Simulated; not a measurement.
# GeH4S (triplet): inputs that go wrong at distance Ge1–H5 along a hydrogen transfer = 1.534 Å

2 inputs are run for GeH4S (triplet) as typed; the log has to tell whether the result can be used and what must change.

Program: an electronic-structure code, Gaussian basis. Level of theory: the settings change from run to run. These are calculated values, not measurements.

### Step 1. The system

The geometry derives from fragments relaxed apart (PBE0/def2-TZVP) and kept rigid, so it is no stationary point. A hydrogen atom is moved between rigid fragments. No spin-orbit coupling is included. 

6 atoms, charge 0, spin multiplicity 3.

Atoms are counted from 1 here; the program's logs count them from 0.

Bond lengths: Ge1–H2 1.534 Å, Ge1–H3 1.534 Å, Ge1–H4 1.534 Å, Ge1–H5 1.534 Å. Angles: H2–Ge1–H3 109.5°, H2–Ge1–H4 109.5°, H2–Ge1–H5 109.5°, H3–Ge1–H4 109.5°, H3–Ge1–H5 109.5°, H4–Ge1–H5 109.5°.

### Step 2. Input 1

Input file in.yaml:

```yaml
crystal:
  periodic: [false, false, false]
  atoms:
    - {symbol: Ge, position_ang: [-0.995832, 0.000000, 0.000000]}
    - {symbol: H, position_ang: [-1.507282, 1.446599, 0.000000]}
    - {symbol: H, position_ang: [-1.507281, -0.723300, 1.252792]}
    - {symbol: H, position_ang: [-1.507282, -0.723299, -1.252792]}
    - {symbol: H, position_ang: [0.538518, 0.000000, 0.000000]}
    - {symbol: S, position_ang: [2.381168, 0.000000, 0.000000]}
basis:
  gaussian: {orbitals: cc-pVDZ}
magnetization: {spin_polarized: false, initial_magnetization: 2}
correlation: {active_space: {ras: {orbitals: [6, 2, 38], electrons: 11, max_holes: 2, max_particles: 2}, fixed_orbitals: true}}
scf: {lower_state_search: light}
```

The run is started by

```
> dft run in.yaml --threads 1 --pin off --events-out ev --progress --plain --max-ram 2393MiB
```

Standard output:

```text
Functional definition: HF
  name "HF"
  cite "Fock, Z. Phys. 61, 126 (1930) doi:10.1007/BF01340294"
  parent pbe
  exchange = exact_x
  correlation = 0
693 factors; integrals over basis functions are off by at most 1.1e-3 eV
mean field evaluation 1: about -67350.0026 eV, gradient 1.1e1 eV
mean field evaluation 2: about -67350.0058 eV, gradient 1.1e1 eV
mean field evaluation 4: about -67351.1486 eV, gradient 1.5e0 eV
mean field evaluation 8: about -67351.1862 eV, gradient 1.2e-1 eV
mean field evaluation 16: about -67351.1864 eV, gradient 2.3e-5 eV
mean field evaluation 32: about -67351.1859 eV, gradient 8.7e-2 eV
mean field evaluation 64: about -67351.1866 eV, gradient 7.2e-2 eV
mean field evaluation 96: about -67351.1864 eV, gradient 3.9e-3 eV
mean field -67351.18644910 eV, -2475.1104497305 hartree, gradient 4.1e-6 eV, S^2 2.000000; 9 other end points of the search recorded, 0 dependent functions left out
reference -67351.18644910 eV, -2475.1104497305 hartree; 27, 25 occupied and 38, 40 virtual orbitals, 693 factors
Error: 11 electrons in 46 orbitals form no window around the highest filled level of the reference
```

Wall time 4.8 s (1 thread of Intel Xeon 6975P-C, shared host).

What is wrong: The run stopped with an error. The electron count of the restricted space is wrong. To mend it, count the correlated electrons again.

### Step 3. Input 2

Input file in.yaml:

```yaml
crystal:
  periodic: [false, false, false]
  atoms:
    - {symbol: Ge, position_ang: [-1.507282, 1.496599, 0.000000]}
    - {symbol: H, position_ang: [-1.507282, 1.446599, 0.000000]}
    - {symbol: H, position_ang: [-1.507281, -0.723300, 1.252792]}
    - {symbol: H, position_ang: [-1.507282, -0.723299, -1.252792]}
    - {symbol: H, position_ang: [0.538518, 0.000000, 0.000000]}
    - {symbol: S, position_ang: [2.381168, 0.000000, 0.000000]}
basis:
  gaussian: {orbitals: 6-31G}
magnetization: {spin_polarized: false, initial_magnetization: 2}
correlation: {active_space: {ras: {orbitals: [11, 2, 23], electrons: 24, max_holes: 2, max_particles: 2}, fixed_orbitals: true}}
output: {forces: true}
```

The command is unchanged.

Standard output (excerpt; [...] marks lines left out):

```text
Functional definition: HF
  name "HF"
  cite "Fock, Z. Phys. 61, 126 (1930) doi:10.1007/BF01340294"
  parent pbe
[...]
525 factors; integrals over basis functions are off by at most 3.2e-4 eV
[...]
mean field -61015.86725438 eV, -2242.2917635582 hartree, gradient 1.3e-6 eV, S^2 2.000000; 17 other end points of the search recorded, 0 dependent functions left out
reference -61015.86725438 eV, -2242.2917635582 hartree; 27, 25 occupied and 23, 25 virtual orbitals, 525 factors
state -61023.06997004 eV, -2242.5564584764 hartree
[...]
Total energy: -61023.06997004 eV, -2242.5564584764 hartree
Atom 0 at    -1.507282     1.496599     0.000000 Å, force     0.003011 167763.249616    -0.000000 eV/Å
Atom 1 at    -1.507282     1.446599     0.000000 Å, force    -0.050992 -167767.600110     0.000000 eV/Å
Atom 2 at    -1.507281    -0.723300     1.252792 Å, force    -0.029896     2.173029    -0.798095 eV/Å
Atom 3 at    -1.507282    -0.723299    -1.252792 Å, force    -0.029896     2.173029     0.798095 eV/Å
Atom 4 at     0.538518     0.000000     0.000000 Å, force     3.412737     0.023458    -0.000000 eV/Å
Atom 5 at     2.381168     0.000000     0.000000 Å, force    -3.304963    -0.019021     0.000000 eV/Å
Dipole moment:    -0.298584     0.322624    -0.000000 e Å
```

Run time: 46 s. Hardware: 1 thread of Intel Xeon 6975P-C, shared host.

Diagnosis: The run converged, which proves nothing about the input. One atom lies on top of another. The shortest distance is 0.05 Å, against 1.53 Å in the geometry of step 1. Its energy belongs to another geometry. To mend it, restore its position.

### Step 4. How the runs ended

| input | level | ended | cause | time |
| --- | --- | --- | --- | --- |
| 1 | CISD/cc-pVDZ | stopped by an error | the electron count of the restricted space is wrong | 4.8 s |
| 2 | CISD/6-31G | converged | one atom lies on top of another | 46 s |

1 stopped by an error, 1 converged. The input that converges on a wrong geometry or spin is the dangerous one: no error points at it, so geometry and ⟨S²⟩ have to be checked.
